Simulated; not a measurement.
**SrC4: a trial structure relaxed**

The task: take a trial cell of SrC4 to zero force and stress.

Computed with an electronic-structure code (DFT PBE, scalar-relativistic, plane waves, PAW, unless a step's input says otherwise).

2 further runs of the same task are left out: 1 that didn't finish, 1 set aside as unsound or not needed.

## (1) The starting structure

The structure is monoclinic, space group C2 (No. 5). Conventional cell: a = 9.724 Å, b = 4.994 Å, c = 5.134 Å, α = 90.00°, β = 119.19°, γ = 90.00°. Sr (site symmetry 2) has 4 C at 1.80 Å as nearest neighbours. C (site symmetry 1) has 1 Sr at 1.80 Å as nearest neighbours.

Coordinates:

```
Sr C
1.0
     4.86206   -2.49720    0.00000
     4.86206    2.49720    0.00000
    -2.50406    0.00000    4.48203
Sr C
1 4
Direct
  0.99960 0.00040 0.50000
  0.33716 0.92023 0.42961
  0.90559 0.32176 0.81978
  0.07977 0.66284 0.57039
  0.67824 0.09441 0.18022
```

A structure generator made this guess: species swapped into a database cell of OsO4 (C2, No. 5), with Sr on the Os sites and C on the O sites. Lengths come from tabulated atomic sizes and are only a guess.

## (2) A first look at the guess

Contents of input.yaml:

```yaml
crystal:
  lattice:
    - [4.86205915, -2.49719618, 0.0]
    - [4.86205915, 2.49719618, 0.0]
    - [-2.50405526, 0.0, 4.48203291]
  atoms:
    - { symbol: Sr, position: [0.99959999, 0.00040001, 0.5] }
    - { symbol: C, position: [0.33715501, 0.92022801, 0.42961499] }
    - { symbol: C, position: [0.90559, 0.321755, 0.81978202] }
    - { symbol: C, position: [0.07977199, 0.66284499, 0.57038501] }
    - { symbol: C, position: [0.678245, 0.09441, 0.18021798] }
basis:
  ecutwfc: 420
kpoints:
  mp_grid: { grid: [4, 4, 4] }
hamiltonian:
  xc: pbe
scf:
  occupations: { method: gaussian, width: 0.1 }
  lower_state_search: "off"
output:
  forces: true
  stress: true
  eigenvalues: true
```

Started as:

```
$ dft run input.yaml --threads 1 --pin off --max-ram 2560MiB --backend cpu --events-out ev --progress --plain --runs-dir out
```

Output, shortened:

```text
Warning: RAYON_NUM_THREADS=1 ignored (pool sized by the plan → 1); use --threads N
[...]
Pseudopotentials: kind: paw
Pseudopotential: Sr, paw, valence charge 10, recommended cutoff 420 eV (normal), Sr.paw
Pseudopotential: C, paw, valence charge 4, recommended cutoff 420 eV (normal), C.paw
Functional definition: PBE
[...]
Crystal: 5 atoms, lattice volume = 108.837 Å³
Basis set: ecut = 420 eV, 2129 PW (Γ), exchange–correlation on 80×80×72 points (8 copies of the dense FFT grid, shifted against one another)
Bands: 18, of which v1, the nominal top of the filled ones, is band 13 counted from 1 (12 counted from 0)
Symmetry: 2 space group operations
Space group: C2 (ITA 5), of the structure as read, at distance tolerance 4.8e-5 Å
[...]
Fermi energy:    1.376372 eV
[...]
--- Forces (eV/Å), atoms counted from 1 ---
  atom   1  Sr     0.00000000     0.14046806     0.00000000
  atom   2  C      2.57767017    -1.81919369    -0.49430037
  atom   3  C      0.57810457     1.74890196     2.48042558
  atom   4  C     -2.57767017    -1.81919369     0.49430037
  atom   5  C     -0.57810457     1.74890196    -2.48042558
[...]
--- Stress (GPa, compression-positive) ---
       10.475653       0.000000      -0.393296
        0.000000      11.234825       0.000000
       -0.393296       0.000000      10.972252
  P = ⅓ Tr σ = 10.8942 GPa (108.942 kbar)
--- Band table (eV; the first three rows and the last of 24) ---
  k-point 0: bands = ["-32.3748", "-16.2238", "-16.2228", "-16.1868", "-6.9157", "-4.9148", "-4.8547", "-4.5862", "-0.3320", "-0.2532", "1.0390", "1.1908", "1.3192", "1.4324", "2.1372", "2.1942", "3.1353", "3.5739"]
[...]
```

It took 6 s on 1 thread of Arm Neoverse V1, shared host; peak memory 0.31 GiB.

The probe gives pressure 10.9 GPa, largest force 3.19 eV/Å, gap on this mesh 0.11 eV. A cheap, loose relaxation comes first.

## (3) Rough relaxation on the coarse mesh

Changes to input.yaml since step 2:

```diff
@@ -24 +24,6 @@
   eigenvalues: true
+relax:
+  adjacent_minimum: "off"
+  f_tol: 0.04
+  max_steps: 70
+  cell: { stress_tol: 0.4 }
```

Started as:

```
$ dft run input.yaml --threads 1 --pin off --max-ram 2560MiB --backend cpu --events-out ev --progress --plain --runs-dir out
```

Output:

```text
Warning: RAYON_NUM_THREADS=1 ignored (pool sized by the plan → 1); use --threads N
Engine: dft, aarch64-unknown-linux-gnu
Pseudopotentials: kind: paw
Pseudopotential: Sr, paw, valence charge 10, recommended cutoff 420 eV (normal), Sr.paw
Pseudopotential: C, paw, valence charge 4, recommended cutoff 420 eV (normal), C.paw
Functional definition: PBE
  parameter kappa = 0.804
  parameter beta = 0.06672455060314922
  exchange = pbe_x(kappa = kappa, mu = beta*pi^2/3)
  correlation = pbe_c(beta = beta)
Crystal: 5 atoms, lattice volume = 108.837 Å³
Basis set: ecut = 420 eV, 2129 PW (Γ), exchange–correlation on 80×80×72 points (8 copies of the dense FFT grid, shifted against one another)
Bands: 18, of which v1, the nominal top of the filled ones, is band 13 counted from 1 (12 counted from 0)
Symmetry: 2 space group operations
Space group: C2 (ITA 5), of the structure as read, at distance tolerance 4.8e-5 Å
k-points: 24 of 64 (time reversal used)
Non-local potential: Sr, projectors of the file, l = 0: 3, l = 1: 2, l = 2: 2
Non-local potential: C, projectors of the file, l = 0: 2, l = 1: 2, l = 2: 1
PAW form: soft (Blöchl's): semilocal exchange-correlation on the pseudo side does not see the compensation charge
PAW one-centre angular grid: Sr, 110 points (default); XC on 64 Gauss nodes
PAW one-centre angular grid: C, 110 points (default); XC on 64 Gauss nodes
Initial density: superposition of atomic densities (neutral atoms: chi_scale 0, normalization atom), corrected by the library's trained network
Initial wavefunctions: pseudopotential atomic-orbital guess
Functional: x = pbe(κ = 0.804, μ = 0.2195149727645171), c = pbe(β = 0.06672455060314922)
SCF iter   1: F=—  HF=-4517.277057 eV  |F-HF|=—  |Δ(HF+E_count)|=         —  Δρ=3.41e-2  dr2=1.71e0  ethr=1.77e-3  ⟨swp⟩=8.8  Hψ=3329  notcnv=0
preconditioner: auto → none  [insulator: Δε(μ)=0.275 eV  Ē_g=8.832 eV  σ=0.100 eV  W_gap=0.95  n_scr=14 (ndim 8)  ℏωp=17.4 eV  f_vac=0.141  D(μ)=0.05/eV (n_scr^D=0)  ε∞_Penn≈4.9]
SCF iter   2: F=—  HF=-4517.059785 eV  |F-HF|=—  |Δ(HF+E_count)|=   2.17e-1  Δρ=1.81e-2  dr2=7.17e-1  ethr=1.77e-3  ⟨swp⟩=3.0  Hψ=1150  notcnv=0  defer=20
SCF iter   3: F=—  HF=-4516.901246 eV  |F-HF|=—  |Δ(HF+E_count)|=   1.59e-1  Δρ=7.99e-3  dr2=8.84e-2  ethr=1.77e-3  ⟨swp⟩=2.2  Hψ=805  notcnv=0  defer=20
SCF iter   4: F=—  HF=-4516.994899 eV  |F-HF|=—  |Δ(HF+E_count)|=   9.37e-2  Δρ=1.99e-2  dr2=9.49e-1  ethr=3.40e-4  ⟨swp⟩=2.8  Hψ=779  notcnv=0  defer=20  recentre
SCF iter   5: F=—  HF=-4516.913039 eV  |F-HF|=—  |Δ(HF+E_count)|=   8.19e-2  Δρ=1.91e-3  dr2=2.88e-3  ethr=3.40e-4  ⟨swp⟩=3.2  Hψ=871  notcnv=0  defer=19
SCF iter   6: F=—  HF=-4516.916675 eV  |F-HF|=—  |Δ(HF+E_count)|=   3.64e-3  Δρ=4.34e-4  dr2=2.35e-4  ethr=1.11e-5  ⟨swp⟩=2.0  Hψ=702  notcnv=0  defer=18
SCF iter   7: F=—  HF=-4516.916741 eV  |F-HF|=—  |Δ(HF+E_count)|=   6.51e-5  Δρ=1.10e-4  dr2=8.81e-6  ethr=9.03e-7  ⟨swp⟩=3.0  Hψ=711  notcnv=0  defer=18
SCF iter   8: F=—  HF=-4516.916763 eV  |F-HF|=—  |Δ(HF+E_count)|=   2.21e-5  Δρ=2.85e-5  dr2=1.20e-6  ethr=3.39e-8  ⟨swp⟩=2.0  Hψ=632  notcnv=0  defer=18
SCF iter   9: F=-4516.916763 eV  HF=-4516.916763 eV  |F-HF|=4.26e-8  |Δ(HF+E_count)|=   7.04e-7  Δρ=5.47e-6  dr2=2.11e-8  ethr=3.85e-10  ⟨swp⟩=8.8  Hψ=2401  notcnv=0
SCF 1 converged in 9 iterations: F = -4516.916763 eV  dr2 = 2.11e-8
relax step   1: F+E_penalty+E_count = -4516.91676340 eV  Δ(F+E_penalty+E_count) = +0.000e0 eV  max|allowed force component| = 2.578e0 eV/Å  Δτ_max = 0.0000 Å  P = +10.894 GPa  Ω = 108.837 Å³  (9 SCF iters, dr2 threshold 1.00e-7 eV, accepted)
Crystal: 5 atoms, lattice volume = 107.368 Å³
Basis set: ecut = 420 eV, 2093 PW (Γ), exchange–correlation on 80×80×72 points (8 copies of the dense FFT grid, shifted against one another)
Initial density: handed on by an earlier stage of this run
Initial wavefunctions: those handed on with the density
iter 1 solved again at ethr=5.09e-4 eV; its pass at ethr=3.10e-3 eV (dr2=1.32e-1 eV) is discarded
SCF iter   1: F=—  HF=-4517.873088 eV  |F-HF|=—  |Δ(HF+E_count)|=         —  Δρ=1.18e-2  dr2=1.26e-1  ethr=5.09e-4  ⟨swp⟩=1.0  Hψ=3324  notcnv=0
preconditioner: auto → none  [insulator: Δε(μ)=0.131 eV  Ē_g=8.188 eV  σ=0.100 eV  W_gap=0.65  n_scr=14 (ndim 8)  ℏωp=17.6 eV  f_vac=0.039  D(μ)=0.44/eV (n_scr^D=0)  ε∞_Penn≈5.6]
SCF iter   2: F=—  HF=-4517.951409 eV  |F-HF|=—  |Δ(HF+E_count)|=   7.83e-2  Δρ=2.28e-2  dr2=1.26e0  ethr=4.85e-4  ⟨swp⟩=2.5  Hψ=770  notcnv=0  recentre
SCF iter   3: F=—  HF=-4517.869056 eV  |F-HF|=—  |Δ(HF+E_count)|=   8.24e-2  Δρ=1.06e-2  dr2=1.55e-1  ethr=4.85e-4  ⟨swp⟩=2.7  Hψ=819  notcnv=0  defer=3
SCF iter   4: F=—  HF=-4517.855374 eV  |F-HF|=—  |Δ(HF+E_count)|=   1.37e-2  Δρ=5.12e-3  dr2=1.40e-2  ethr=4.85e-4  ⟨swp⟩=1.0  Hψ=509  notcnv=0  defer=3
SCF iter   5: F=—  HF=-4517.852885 eV  |F-HF|=—  |Δ(HF+E_count)|=   2.49e-3  Δρ=6.57e-4  dr2=2.34e-4  ethr=5.40e-5  ⟨swp⟩=2.3  Hψ=738  notcnv=0  defer=3
SCF iter   6: F=—  HF=-4517.852856 eV  |F-HF|=—  |Δ(HF+E_count)|=   2.89e-5  Δρ=4.05e-4  dr2=6.36e-5  ethr=9.02e-7  ⟨swp⟩=2.6  Hψ=746  notcnv=0  defer=3
SCF iter   7: F=—  HF=-4517.852859 eV  |F-HF|=—  |Δ(HF+E_count)|=   2.89e-6  Δρ=8.58e-5  dr2=2.86e-6  ethr=2.44e-7  ⟨swp⟩=2.8  Hψ=729  notcnv=0  defer=3
SCF iter   8: F=-4517.852860 eV  HF=-4517.852860 eV  |F-HF|=3.64e-8  |Δ(HF+E_count)|=   8.96e-7  Δρ=2.02e-5  dr2=1.96e-7  ethr=1.92e-9  ⟨swp⟩=8.0  Hψ=2294  notcnv=0
SCF 2 converged in 8 iterations: F = -4517.852860 eV  dr2 = 1.96e-7
relax step   2: F+E_penalty+E_count = -4517.85285985 eV  Δ(F+E_penalty+E_count) = -9.361e-1 eV  max|allowed force component| = 2.809e0 eV/Å  Δτ_max = 0.1604 Å  P = +8.386 GPa  Ω = 107.368 Å³  energy of the carried Pulay correction = +1.509e-3 eV  (8 SCF iters, dr2 threshold 5.00e-7 eV, accepted)
Crystal: 5 atoms, lattice volume = 97.105 Å³
Basis set: ecut = 420 eV, 1877 PW (Γ), exchange–correlation on 80×80×72 points (8 copies of the dense FFT grid, shifted against one another)
iter 1 solved again at ethr=7.29e-4 eV; its pass at ethr=3.10e-3 eV (dr2=1.90e-1 eV) is discarded
SCF iter   1: F=—  HF=-4519.700671 eV  |F-HF|=—  |Δ(HF+E_count)|=         —  Δρ=1.58e-2  dr2=1.93e-1  ethr=7.29e-4  ⟨swp⟩=1.0  Hψ=3255  notcnv=0
preconditioner: auto → LDOS  [metal: Δε(μ)=0.036 eV  Ē_g=8.093 eV  σ=0.100 eV  W_gap=0.20  n_scr=14 (ndim 8)  ℏωp=18.5 eV  f_vac=0.013  D(μ)=1.86/eV (n_scr^D=14)  β→1.0]
SCF iter   2: F=—  HF=-4519.701537 eV  |F-HF|=—  |Δ(HF+E_count)|=   8.65e-4  Δρ=8.97e-3  dr2=1.70e-1  ethr=7.29e-4  ⟨swp⟩=2.0  Hψ=654  notcnv=0
SCF iter   3: F=—  HF=-4519.690317 eV  |F-HF|=—  |Δ(HF+E_count)|=   1.12e-2  Δρ=3.76e-3  dr2=2.84e-2  ethr=6.54e-4  ⟨swp⟩=1.9  Hψ=514  notcnv=0
SCF iter   4: F=—  HF=-4519.688417 eV  |F-HF|=—  |Δ(HF+E_count)|=   1.90e-3  Δρ=8.50e-4  dr2=1.15e-3  ethr=1.09e-4  ⟨swp⟩=1.0  Hψ=497  notcnv=0
SCF iter   5: F=—  HF=-4519.688347 eV  |F-HF|=—  |Δ(HF+E_count)|=   6.93e-5  Δρ=1.92e-4  dr2=6.16e-5  ethr=4.43e-6  ⟨swp⟩=1.2  Hψ=464  notcnv=0
SCF iter   6: F=—  HF=-4519.688347 eV  |F-HF|=—  |Δ(HF+E_count)|=   4.58e-7  Δρ=2.89e-5  dr2=7.24e-7  ethr=2.37e-7  ⟨swp⟩=2.1  Hψ=674  notcnv=0
SCF iter   7: F=-4519.688347 eV  HF=-4519.688347 eV  |F-HF|=7.30e-8  |Δ(HF+E_count)|=   4.65e-7  Δρ=9.97e-6  dr2=1.15e-7  ethr=1.92e-9  ⟨swp⟩=6.4  Hψ=2181  notcnv=0
SCF 3 converged in 7 iterations: F = -4519.688347 eV  dr2 = 1.15e-7
relax step   3: F+E_penalty+E_count = -4519.68834725 eV  Δ(F+E_penalty+E_count) = -1.835e0 eV  max|allowed force component| = 4.544e0 eV/Å  Δτ_max = 0.1914 Å  P = +8.421 GPa  Ω = 97.105 Å³  energy of the carried Pulay correction = +1.265e-2 eV  (7 SCF iters, dr2 threshold 5.00e-7 eV, accepted)
[... from here on, the SCF cycles and remarks between the steps are left out ...]
relax step   4: F+E_penalty+E_count = -4522.94960754 eV  Δ(F+E_penalty+E_count) = -3.261e0 eV  max|allowed force component| = 4.619e0 eV/Å  Δτ_max = 0.1941 Å  P = +5.498 GPa  Ω = 92.505 Å³  energy of the carried Pulay correction = +1.801e-2 eV  (7 SCF iters, dr2 threshold 5.00e-7 eV, accepted)
relax step   5: F+E_penalty+E_count = -4526.43751456 eV  Δ(F+E_penalty+E_count) = -3.488e0 eV  max|allowed force component| = 3.883e0 eV/Å  Δτ_max = 0.1988 Å  P = -2.276 GPa  Ω = 92.987 Å³  energy of the carried Pulay correction = +1.744e-2 eV  (7 SCF iters, dr2 threshold 5.00e-7 eV, accepted)
relax step   6: F+E_penalty+E_count = -4529.01869973 eV  Δ(F+E_penalty+E_count) = -2.581e0 eV  max|allowed force component| = 3.945e0 eV/Å  Δτ_max = 0.1949 Å  P = -7.211 GPa  Ω = 90.539 Å³  energy of the carried Pulay correction = +2.038e-2 eV  (7 SCF iters, dr2 threshold 5.00e-7 eV, accepted)
relax step   7: F+E_penalty+E_count = -4532.44086929 eV  Δ(F+E_penalty+E_count) = -3.422e0 eV  max|allowed force component| = 5.649e0 eV/Å  Δτ_max = 0.1989 Å  P = -10.980 GPa  Ω = 87.321 Å³  energy of the carried Pulay correction = +2.436e-2 eV  (6 SCF iters, dr2 threshold 5.00e-7 eV, accepted)
relax step   8: F+E_penalty+E_count = -4537.10121907 eV  Δ(F+E_penalty+E_count) = -4.660e0 eV  max|allowed force component| = 6.543e0 eV/Å  Δτ_max = 0.1958 Å  P = -10.348 GPa  Ω = 84.224 Å³  energy of the carried Pulay correction = +2.831e-2 eV  (6 SCF iters, dr2 threshold 5.00e-7 eV, accepted)
relax step   9: F+E_penalty+E_count = -4539.70980038 eV  Δ(F+E_penalty+E_count) = -2.609e0 eV  max|allowed force component| = 1.497e0 eV/Å  Δτ_max = 0.1945 Å  P = +6.898 GPa  Ω = 81.428 Å³  energy of the carried Pulay correction = +3.200e-2 eV  (9 SCF iters, dr2 threshold 5.00e-7 eV, accepted)
relax step  10: F+E_penalty+E_count = -4539.90553687 eV  Δ(F+E_penalty+E_count) = -1.957e-1 eV  max|allowed force component| = 1.017e0 eV/Å  Δτ_max = 0.1276 Å  P = +2.410 GPa  Ω = 83.516 Å³  energy of the carried Pulay correction = +2.924e-2 eV  (9 SCF iters, dr2 threshold 5.00e-7 eV, accepted)
relax step  11: F+E_penalty+E_count = -4540.05252856 eV  Δ(F+E_penalty+E_count) = -1.470e-1 eV  max|allowed force component| = 2.887e0 eV/Å  Δτ_max = 0.1828 Å  P = -4.385 GPa  Ω = 83.720 Å³  energy of the carried Pulay correction = +2.897e-2 eV  (7 SCF iters, dr2 threshold 5.00e-7 eV, accepted)
relax step  12: F+E_penalty+E_count = -4540.50383281 eV  Δ(F+E_penalty+E_count) = -4.513e-1 eV  max|allowed force component| = 8.236e-1 eV/Å  Δτ_max = 0.1995 Å  P = -0.179 GPa  Ω = 84.711 Å³  energy of the carried Pulay correction = +2.768e-2 eV  (7 SCF iters, dr2 threshold 5.00e-7 eV, accepted)
relax step  13: F+E_penalty+E_count = -4540.69131207 eV  Δ(F+E_penalty+E_count) = -1.875e-1 eV  max|allowed force component| = 6.446e-1 eV/Å  Δτ_max = 0.2000 Å  P = -0.567 GPa  Ω = 83.953 Å³  energy of the carried Pulay correction = +2.867e-2 eV  (6 SCF iters, dr2 threshold 5.00e-7 eV, accepted)
relax step  14: F+E_penalty+E_count = -4540.84709550 eV  Δ(F+E_penalty+E_count) = -1.558e-1 eV  max|allowed force component| = 3.813e-1 eV/Å  Δτ_max = 0.1942 Å  P = -0.858 GPa  Ω = 82.511 Å³  energy of the carried Pulay correction = +3.056e-2 eV  (6 SCF iters, dr2 threshold 5.00e-7 eV, accepted)
relax step  15: F+E_penalty+E_count = -4540.87602847 eV  Δ(F+E_penalty+E_count) = -2.893e-2 eV  max|allowed force component| = 1.360e-1 eV/Å  Δτ_max = 0.1172 Å  P = -0.407 GPa  Ω = 82.615 Å³  energy of the carried Pulay correction = +3.042e-2 eV  (6 SCF iters, dr2 threshold 5.00e-7 eV, accepted)
relax step  16: F+E_penalty+E_count = -4540.88731550 eV  Δ(F+E_penalty+E_count) = -1.129e-2 eV  max|allowed force component| = 2.225e-2 eV/Å  Δτ_max = 0.0477 Å  P = -0.066 GPa  Ω = 82.265 Å³  energy of the carried Pulay correction = +3.088e-2 eV  (5 SCF iters, dr2 threshold 5.00e-7 eV, accepted)
Basis set: ecut = 420 eV, 1611 PW (Γ), exchange–correlation on 72×72×72 points (8 copies of the dense FFT grid, shifted against one another)
Initial wavefunctions: pseudopotential atomic-orbital guess (no wavefunctions were taken with the density)
iter 1 solved again at ethr=9.57e-7 eV; its pass at ethr=3.10e-3 eV (dr2=2.49e-4 eV) is discarded
SCF iter   1: F=—  HF=-4540.878330 eV  |F-HF|=—  |Δ(HF+E_count)|=         —  Δρ=3.89e-4  dr2=1.70e-5  ethr=9.57e-7  ⟨swp⟩=3.8  Hψ=4215  notcnv=0
preconditioner: auto → LDOS  [insulator: Δε(μ)=0.130 eV  Ē_g=11.673 eV  σ=0.100 eV  W_gap=0.53  n_scr=14 (ndim 8)  ℏωp=20.1 eV  f_vac=0.075  D(μ)=1.06/eV (n_scr^D=4)  ε∞_Penn≈4.0  β→1.0]
SCF iter   2: F=—  HF=-4540.878420 eV  |F-HF|=—  |Δ(HF+E_count)|=   8.98e-5  Δρ=4.84e-5  dr2=1.84e-6  ethr=6.55e-8  ⟨swp⟩=2.0  Hψ=658  notcnv=0
SCF iter   3: F=—  HF=-4540.878418 eV  |F-HF|=—  |Δ(HF+E_count)|=   1.58e-6  Δρ=1.39e-5  dr2=1.94e-7  ethr=7.06e-9  ⟨swp⟩=2.0  Hψ=652  notcnv=0
SCF iter   4: F=—  HF=-4540.878418 eV  |F-HF|=—  |Δ(HF+E_count)|=   5.15e-8  Δρ=2.44e-6  dr2=4.95e-9  ethr=7.46e-10  ⟨swp⟩=2.0  Hψ=625  notcnv=0
SCF iter   5: F=-4540.878418 eV  HF=-4540.878418 eV  |F-HF|=5.09e-11  |Δ(HF+E_count)|=  5.66e-10  Δρ=4.79e-7  dr2=1.59e-10  ethr=1.23e-11  ⟨swp⟩=7.0  Hψ=2229  notcnv=0
SCF 17 converged in 5 iterations: F = -4540.878418 eV  dr2 = 1.59e-10
relax step  17: F+E_penalty+E_count = -4540.87841808 eV  Δ(F+E_penalty+E_count) = +8.897e-3 eV  max|allowed force component| = 2.388e-2 eV/Å  Δτ_max = 0.0000 Å  P = -0.228 GPa  Ω = 82.265 Å³  stress off target by 3.57e-1 GPa  SCF on the basis re-selected at this cell (its energy is not comparable with the rows above)  (5 SCF iters)
basis re-selected at this cell: Δ(F+E_penalty+E_count) = +8.897e-3 eV, ΔP = -0.162 GPa vs the last step (what re-selecting the basis moved, of the pressure what is left beyond the Pulay correction that the steps carried, after the strain that the cell walked since its last selection, with what the two solves' SCF thresholds leave and, on support functions, any second-order correction that the steps lacked; it is no measure of the basis error at this ecutwfc). The dense FFT grid was sized anew with the basis: this SCF ran on 36×36×36 points, the steps before it on 40×40×36, so part of this shift can come from that change (see relax.cell in the input reference). This SCF's stress stands 3.57e-1 GPa from its target on what of the cell is left free (relax.cell.stress_tol is 4.00e-1 GPa) and its largest allowed force component is 2.39e-2 eV/Å (relax.f_tol is 4.00e-2 eV/Å): within both
SCF converged after 5 iterations
Free energy (F): -4540.878418 eV
Harris-Foulkes:  -4540.878418 eV  (|F-HF|=5.09e-11)
Internal energy: -4540.873115 eV  (E = F + TS)
E sigma→0 (E₀):  -4540.875767 eV
Entropy (-TS):   -0.005303 eV (-1.061 meV/atom)
Fermi energy:    4.768389 eV
--- Per-component energies (eV) ---
  E_band       = -140.955359
  E_kinetic    = 580.815321
  E_local      = -1228.930856  (includes V_loc(G=0)·N_el)
  E_nonlocal   = 315.070479
  E_hartree    = 323.466391
  E_xc         = -359.327219
  E_vxc        = -391.466735  (∫ρ·V_xc dr)
  E_paw        = -3088.523369  (= ΣΔE_a)
  E_vpaw       = -63.376567  (= ΣTr[D̂ρ^β])
  E_aug_tail   = 0.000022  (compensation charges beyond the density's cutoff)
  E_ewald      = -1083.443885
  E_smearing   = -0.005303  (= −TS)
  E_closure    = 0.000000  (closes the sum)
  Σ components = -4540.878418   (vs F -4540.878418, Δ=0.00e0)
--- Forces (eV/Å), atoms counted from 1 ---
  atom   1  Sr    -0.00000000     0.00717824     0.00000000
  atom   2  C      0.01365706    -0.00150969    -0.02050022
  atom   3  C      0.02387862    -0.00207767    -0.02227893
  atom   4  C     -0.01365706    -0.00150969     0.02050022
  atom   5  C     -0.02387862    -0.00207767     0.02227893
  max |Σ_I F_I| component: 3.53e-6 eV/Å
--- Stress (GPa, compression-positive) ---
       -0.258941       0.000000      -0.134430
        0.000000      -0.253555       0.000000
       -0.134430       0.000000      -0.172697
  P = ⅓ Tr σ = -0.2284 GPa (-2.284 kbar)
--- Band table (eV; the first three rows and the last of 24) ---
  k-point 0: bands = ["-29.3174", "-11.4113", "-11.3873", "-11.3549", "-9.4438", "-8.2449", "-2.0426", "0.9269", "1.1434", "2.0475", "2.0975", "3.1761", "4.4195", "5.2614", "6.4757", "7.2909", "7.9331", "10.4855"]
  k-point 1: bands = ["-29.3164", "-11.5280", "-11.4023", "-11.3590", "-9.1925", "-8.3917", "-1.5513", "0.4313", "1.2374", "1.9349", "2.0621", "3.3979", "3.8203", "4.9879", "7.3434", "7.9615", "8.5619", "10.1984"]
  k-point 2: bands = ["-29.3155", "-11.6382", "-11.4027", "-11.3632", "-8.9330", "-8.5538", "-0.7645", "-0.3372", "1.6805", "1.9119", "2.0600", "2.3439", "4.2253", "4.7837", "8.0675", "8.9044", "9.3998", "10.1094"]
  k-point 23: bands = ["-29.3155", "-11.6435", "-11.4004", "-11.3633", "-8.9190", "-8.5626", "-0.7497", "-0.3545", "1.6655", "1.9505", "2.0731", "2.3035", "4.2255", "4.7838", "8.0437", "8.8993", "9.4049", "10.1176"]
--- Relaxed structure (16 steps of the walk, 16 accepted, 1 SCFs on fresh bases) ---
  F+E_penalty+E_count = -4540.87841808 eV   max|allowed force component| = 2.388e-2 eV/Å   (the final SCF, on the basis selected at the relaxed cell)
  cell:  # Å, volume = 82.2650 Å³
    - [4.71742654910886, -2.003495713485718, -0.24201007445208425]
    - [4.71742654910886, 2.003495713485718, -0.24201007445208425]
    - [-2.6526608344955, 0.0, 4.48811171862171]
  atoms:
    - { symbol: Sr, position: [0.8005351790311759, 0.19946482096882406, 0.4999999999999999] }
    - { symbol: C, position: [0.5618275721436371, 0.9618746124563542, 0.6374985043574296] }
    - { symbol: C, position: [1.0375513482520355, 0.4376774969704947, 1.114676329969579] }
    - { symbol: C, position: [0.03812538754364568, 0.4381724278563628, 0.36250149564257034] }
    - { symbol: C, position: [0.562322503029505, -0.037551348252036064, -0.11467632996957919] }
```

It took 1.7 min on 1 thread of Arm Neoverse V1, shared host; peak memory 0.39 GiB.

The steps of the relaxation:

```csv
step,E - E(step 1) (eV/cell),largest force component (eV/Å),pressure (GPa),volume (Å³)
1,0.0000,2.5777,10.89,108.84
2,-0.9361,2.8086,8.39,107.37
3,-2.7716,4.5435,8.42,97.10
4,-6.0328,4.6192,5.50,92.51
5,-9.5208,3.8826,-2.28,92.99
6,-12.1019,3.9451,-7.21,90.54
7,-15.5241,5.6493,-10.98,87.32
8,-20.1845,6.5434,-10.35,84.22
9,-22.7930,1.4974,6.90,81.43
10,-22.9888,1.0168,2.41,83.52
11,-23.1358,2.8874,-4.38,83.72
12,-23.5871,0.8236,-0.18,84.71
13,-23.7745,0.6446,-0.57,83.95
14,-23.9303,0.3813,-0.86,82.51
15,-23.9593,0.1360,-0.41,82.62
16,-23.9706,0.0223,-0.07,82.27
17,-23.9617,0.0239,-0.23,82.27
```

Step 1 is the start. Step 17 repeats the geometry before it on a plane-wave basis chosen anew for that cell, so its energy need not be comparable with the rows above.

Lengths and angles in the start's conventional setting:

|  | before | after | change |
| --- | --- | --- | --- |
| a (Å) | 9.724 | 9.447 | -2.8 % |
| b (Å) | 4.994 | 4.007 | -19.8 % |
| c (Å) | 5.134 | 5.213 | +1.5 % |
| β (°) | 119.19 | 123.52 | +3.6 % |
| volume (Å³/atom) | 21.77 | 16.45 | -24.4 % |
| shortest distance (Å) | 1.795 | 1.289 | -28.2 % |
| space group (0.01 Å) | C2 | Immm | changed |

Forces and stress were held to the start's 2 operations: a distortion of lower symmetry was not tested.

[end of part 1 of 2]
